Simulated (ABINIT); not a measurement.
# BIr (P-6m2) in ABINIT: a series of runs

The runs below take BIr through single point, with LDA, PBEsol.

Everything below comes from runs of ABINIT 10.8.3 (patched build). Logs are shortened: lines on timing, memory, paths and dates and some standing lists are left out, and cuts for length are marked. The log counts tension as positive stress, the text compression.

## Step 1: The crystal as given

Symmetry: P-6m2, No. 187, hexagonal system. Conventional cell: a = 3.042 Å, b = 3.042 Å, c = 2.703 Å, α = 90.00°, β = 90.00°, γ = 120.00°. Around Ir (site symmetry -6m2) lie 6 B at 2.22 Å. Around B (site symmetry -6m2) lie 6 Ir at 2.22 Å.

The cell comes from a database or a generator and needn't be the stable form of this composition.

## Step 2: Single point, LDA

Input file run.abi:

```
# Pseudopotentials
pp_dirpath "./"
pseudos "Ir.upf, B.upf"

# Structure
acell 5.7487511112 5.7487511111 5.1078773883
rprim
     1.0000000000     0.0000000000     0.0000000000
    -0.5000000000     0.8660254038     0.0000000000
     0.0000000000     0.0000000000     1.0000000000
ntypat 2
znucl 77 5
natom 2
typat 1 2
xred
     0.6666666667     0.3333333333     0.0000000000
     0.0000000000     0.0000000000     0.5000000000

# Plane-wave basis
ecut 34.0

# k points
kptopt 1
ngkpt 8 8 8
nshiftk 1
shiftk 0.0 0.0 0.0

# Exchange and correlation
ixc 7

# Bands and occupations
nband 14
occopt 3
tsmear 0.05 eV

# SCF cycle
nstep 100
tolvrs 1.0e-10

# Output
iomode 3
prtwf 0
prtden 0
prteig 0
prtebands 0
enunit 1
```

Potentials or basis: PseudoDojo NC SR LDA v0.4 stringent.

The run is started by

```bash
$ mpirun --bind-to none -np 4 abinit run.abi > log 2>&1
```

run.abo:

```text
.Version 10.8.3 of ABINIT
 Symmetries : space group P-6 m 2 (#187); Bravais hP (primitive hexag.)
================================================================================
 Values of the parameters that define the memory need of the present run
     intxc =       0    ionmov =       0      iscf =       7    lmnmax =       8
     lnmax =       8     mgfft =      32  mpssoang =       4    mqgrid =    3001
     natom =       2  nloc_mem =       1    nspden =       1   nspinor =       1
    nsppol =       1      nsym =      12    n1xccc =    2501    ntypat =       2
    occopt =       3   xclevel =       1
       mpw =        1401          nfft =       30720          nkpt =          50
================================================================================
================================================================================

--------------------------------------------------------------------------------
------------- Echo of variables that govern the present computation ------------
--------------------------------------------------------------------------------
 -outvars: echo values of preprocessed input variables --------
            acell      5.7487511112E+00  5.7487511111E+00  5.1078773883E+00 Bohr
              amu      1.92220000E+02  1.08110000E+01
             ecut      3.40000000E+01 Hartree
           enunit           1
              ixc           7
         kptrlatt        8    0    0      0    8    0      0    0    8
          kptrlen      4.08630191E+01
            natom           2
            nband          14
            ngfft          32      32      30
             nkpt          50
            nstep         100
             nsym          12
           ntypat           2
           occopt           3
           prtden           0
        prtebands           0
           prteig           0
            prtwf           0
            rprim      1.0000000000E+00  0.0000000000E+00  0.0000000000E+00
                      -5.0000000000E-01  8.6602540380E-01  0.0000000000E+00
                       0.0000000000E+00  0.0000000000E+00  1.0000000000E+00
          spgroup         187
           tolvrs      1.00000000E-10
           tsmear      1.83746611E-03 Hartree
            typat      1  2
           xangst      1.5210540387E+00  8.7818095853E-01  0.0000000000E+00
                       1.5210541644E-10 -8.7818103128E-11  1.3514861541E+00
            xcart      2.8743755559E+00  1.6595215006E+00  0.0000000000E+00
                       2.8743757934E-10 -1.6595216381E-10  2.5539386942E+00
             xred      6.6666666670E-01  3.3333333330E-01  0.0000000000E+00
                       3.3333336091E-11 -3.3333336091E-11  5.0000000000E-01
            znucl       77.00000    5.00000

================================================================================

 chkinp: Checking input parameters for consistency.

================================================================================
== DATASET  1 ==================================================================

--- !DatasetInfo
iteration_state: {dtset: 1, }
dimensions: {natom: 2, nkpt: 50, mband: 14, nsppol: 1, nspinor: 1, nspden: 1, mpw: 1401, }
cutoff_energies: {ecut:  34.0, pawecutdg:  -1.0, }
electrons: {nelect:   2.00000000E+01, charge:   0.00000000E+00, occopt:   3.00000000E+00, tsmear:   1.83746611E-03, }
meta: {optdriver: 0, ionmov: 0, optcell: 0, iscf: 7, paral_kgb: 0, }
...

 Exchange-correlation functional for the present dataset will be:
  LDA: Perdew-Wang 92 LSD fit to Ceperley-Alder data - ixc=7
  J.P.Perdew and Y.Wang, PRB 45, 13244 (1992)

 Real(R)+Recip(G) space primitive vectors, cartesian coordinates (Bohr,Bohr^-1):
 R(1)=  5.7487511  0.0000000  0.0000000  G(1)=  0.1739508  0.1004306  0.0000000
 R(2)= -2.8743756  4.9785645  0.0000000  G(2)=  0.0000000  0.2008611  0.0000000
 R(3)=  0.0000000  0.0000000  5.1078774  G(3)=  0.0000000  0.0000000  0.1957760
 Unit cell volume ucvol=  1.4619015E+02 bohr^3
 Angles (23,13,12)=  9.00000000E+01  9.00000000E+01  1.20000000E+02 degrees

 getcut: wavevector=  0.0000  0.0000  0.0000  ngfft=  32  32  30
         ecut(hartree)=     34.000   => boxcut(ratio)=   2.12066

--- Pseudopotential description ------------------------------------------------
- pspini: atom type   1  psp file is ./Ir.upf
12 -1012 3 -1 1296                            pspcod,pspxc,lmax,lloc,mmax
     nproj     2     2     2     2

- pspini: atom type   2  psp file is ./B.upf
12 -1012 1 -1 1498                            pspcod,pspxc,lmax,lloc,mmax
     nproj     2     2     0     0

   6.15124544E+02                                ecore*ucvol(ha*bohr**3)
--------------------------------------------------------------------------------

================================================================================

--- !BeginCycle
iteration_state: {dtset: 1, }
solver: {iscf: 7, nstep: 100, nline: 4, wfoptalg: 0, }
tolerances: {tolvrs: 1.00E-10, }
...

     iter   Etot(hartree)      deltaE(h)  residm     vres2
 ETOT  1  -117.83205169797    -1.178E+02 2.508E-01 1.239E+02
 ETOT  2  -117.86360998420    -3.156E-02 3.131E-02 2.646E+02
 ETOT  3  -117.93266916561    -6.906E-02 7.885E-03 1.973E-01
 ETOT  4  -117.93272415605    -5.499E-05 5.442E-03 7.875E-03
 ETOT  5  -117.93272597327    -1.817E-06 5.662E-03 2.019E-04
 ETOT  6  -117.93272601987    -4.660E-08 1.512E-03 8.543E-06
 ETOT  7  -117.93272602211    -2.238E-09 1.804E-03 5.813E-08
 ETOT  8  -117.93272602213    -1.505E-11 3.534E-04 1.237E-08
 ETOT  9  -117.93272602213    -3.112E-12 4.050E-04 3.179E-11

 At SCF step    9       vres2   =  3.18E-11 < tolvrs=  1.00E-10 =>converged.

 Cartesian components of stress tensor (hartree/bohr^3)
  sigma(1 1)=  3.67768283E-04  sigma(3 2)=  0.00000000E+00
  sigma(2 2)=  3.67768283E-04  sigma(3 1)=  0.00000000E+00
  sigma(3 3)=  3.73233042E-04  sigma(2 1)= -2.92756450E-13

--- !ResultsGS
iteration_state: {dtset: 1, }
comment   : Summary of ground state results
lattice_vectors:
- [  5.7487511,   0.0000000,   0.0000000, ]
- [ -2.8743756,   4.9785645,   0.0000000, ]
- [  0.0000000,   0.0000000,   5.1078774, ]
lattice_lengths: [   5.74875,    5.74875,    5.10788, ]
lattice_angles: [ 90.000,  90.000, 120.000, ] # degrees, (23, 13, 12)
lattice_volume:   1.4619015E+02
convergence: {deltae: -3.112E-12, res2:  3.179E-11, residm:  4.050E-04, diffor: null, }
etotal    :  -1.17932726E+02
entropy   :   0.00000000E+00
fermie    :   5.26351534E-01
cartesian_stress_tensor: # hartree/bohr^3
- [  3.67768283E-04,  -2.92756450E-13,   0.00000000E+00, ]
- [ -2.92756450E-13,   3.67768283E-04,   0.00000000E+00, ]
- [  0.00000000E+00,   0.00000000E+00,   3.73233042E-04, ]
pressure_GPa:  -1.0874E+01
xred      :
- [  6.6667E-01,   3.3333E-01,   0.0000E+00, Ir]
- [  3.3333E-11,  -3.3333E-11,   5.0000E-01,  B]
cartesian_forces: # hartree/bohr
- [ -0.00000000E+00,  -1.08169543E-27,  -0.00000000E+00, ]
- [ -0.00000000E+00,   1.08169543E-27,  -0.00000000E+00, ]
force_length_stats: {min:   1.08169543E-27, max:   1.08169543E-27, mean:   1.08169543E-27, }
...

 Integrated electronic density in atomic spheres:
 ------------------------------------------------
 Atom  Sphere_radius  Integrated_density
    1        2.00000         13.44384003
    2        2.00000          2.54830881
================================================================================

 ----iterations are completed or convergence reached----

 Mean square residual over all n,k,spin=   11.950E-07; max=  40.497E-05
 reduced coordinates (array xred) for    2 atoms
       0.666666666700      0.333333333300      0.000000000000
       0.000000000033     -0.000000000033      0.500000000000
 rms dE/dt=  3.6259E-27; max dE/dt=  2.1541E-27; dE/dt below (all hartree)
    1       0.000000000000      0.000000000000      0.000000000000
    2       0.000000000000     -0.000000000000      0.000000000000

 cartesian coordinates (angstrom) at end:
    1      1.52105403872919     0.87818095853204     0.00000000000000
    2      0.00000000015211    -0.00000000008782     1.35148615407068

 cartesian forces (hartree/bohr) at end:
    1     -0.00000000000000    -0.00000000000000    -0.00000000000000
    2     -0.00000000000000     0.00000000000000    -0.00000000000000
 frms,max,avg= 6.2451714E-28 1.0816954E-27   0.000E+00  0.000E+00  0.000E+00 h/b

 cartesian forces (eV/Angstrom) at end:
    1     -0.00000000000000    -0.00000000000000    -0.00000000000000
    2     -0.00000000000000     0.00000000000000    -0.00000000000000
 frms,max,avg= 3.2113963E-26 5.5623015E-26   0.000E+00  0.000E+00  0.000E+00 e/A
 length scales=  5.748751111200  5.748751111100  5.107877388300 bohr
              =  3.042108077137  3.042108077084  2.702972308141 angstroms
 Fermi (or HOMO) energy (eV) =  14.32275   Average Vxc (eV)= -14.06555
 Eigenvalues (   eV  ) for nkpt=  50  k points:
 kpt#   1, nband= 14, wtk=  0.00195, kpt=  0.0000  0.0000  0.0000 (reduced coord)
 -78.73969  -35.47035  -35.33821  -35.33821    1.15675    7.93847    9.26721    9.26721
  13.27300   13.27300   16.94763   19.94196   19.94196   22.44943
 prteigrs : prtvol=0 or 1, do not print more k-points.

--- !EnergyTerms
iteration_state     : {dtset: 1, }
comment             : Components of total free energy in Hartree
kinetic             :  3.41316231623747E+01
hartree             :  1.95190505729520E+01
xc                  : -2.25334198544194E+01
Ewald energy        : -8.75679495316382E+01
psp_core            :  4.20770174320438E+00
local_psp           : -7.16428345012990E+01
non_local_psp       :  5.95353553545358E+00
internal            : -1.17932292873372E+02
'-kT*entropy'       : -4.33148757189628E-04
total_energy        : -1.17932726022129E+02
total_energy_eV     : -3.20911295882961E+03
band_energy         : -9.53921573147752E+00
...

 Cartesian components of stress tensor (hartree/bohr^3)
  sigma(1 1)=  3.67768283E-04  sigma(3 2)=  0.00000000E+00
  sigma(2 2)=  3.67768283E-04  sigma(3 1)=  0.00000000E+00
  sigma(3 3)=  3.73233042E-04  sigma(2 1)= -2.92756450E-13

-Cartesian components of stress tensor (GPa)         [Pressure= -1.0874E+01 GPa]
- sigma(1 1)=  1.08201165E+01  sigma(3 2)=  0.00000000E+00
- sigma(2 2)=  1.08201165E+01  sigma(3 1)=  0.00000000E+00
- sigma(3 3)=  1.09808952E+01  sigma(2 1)= -8.61319212E-09

== END DATASET(S) ==============================================================
================================================================================

 -outvars: echo values of variables after computation  --------
            acell      5.7487511112E+00  5.7487511111E+00  5.1078773883E+00 Bohr
           etotal     -1.1793272602E+02
            fcart     -0.0000000000E+00 -1.0816954252E-27 -0.0000000000E+00
                      -0.0000000000E+00  1.0816954252E-27 -0.0000000000E+00
            rprim      1.0000000000E+00  0.0000000000E+00  0.0000000000E+00
                      -5.0000000000E-01  8.6602540380E-01  0.0000000000E+00
                       0.0000000000E+00  0.0000000000E+00  1.0000000000E+00
           strten      3.6776828314E-04  3.6776828311E-04  3.7323304168E-04
                       0.0000000000E+00  0.0000000000E+00 -2.9275644987E-13
           xangst      1.5210540387E+00  8.7818095853E-01  0.0000000000E+00
                       1.5210541644E-10 -8.7818103128E-11  1.3514861541E+00
             xred      6.6666666670E-01  3.3333333330E-01  0.0000000000E+00
                       3.3333336091E-11 -3.3333336091E-11  5.0000000000E-01
 Calculation completed.
```

It took 7.9 s on 4 MPI ranks of Arm Neoverse V2, shared host; peak memory 0.24 GiB.

What came out:

```yaml
Free_energy: -3209.1130 eV
Pressure: -10.9 GPa
Band_gap_on_the_k_mesh: none (metal or under the smearing width)
Valence_electrons_inside_the_program's_atomic_spheres: Ir 13.44; B 2.55
```

(Continued in part 2 of 2.)
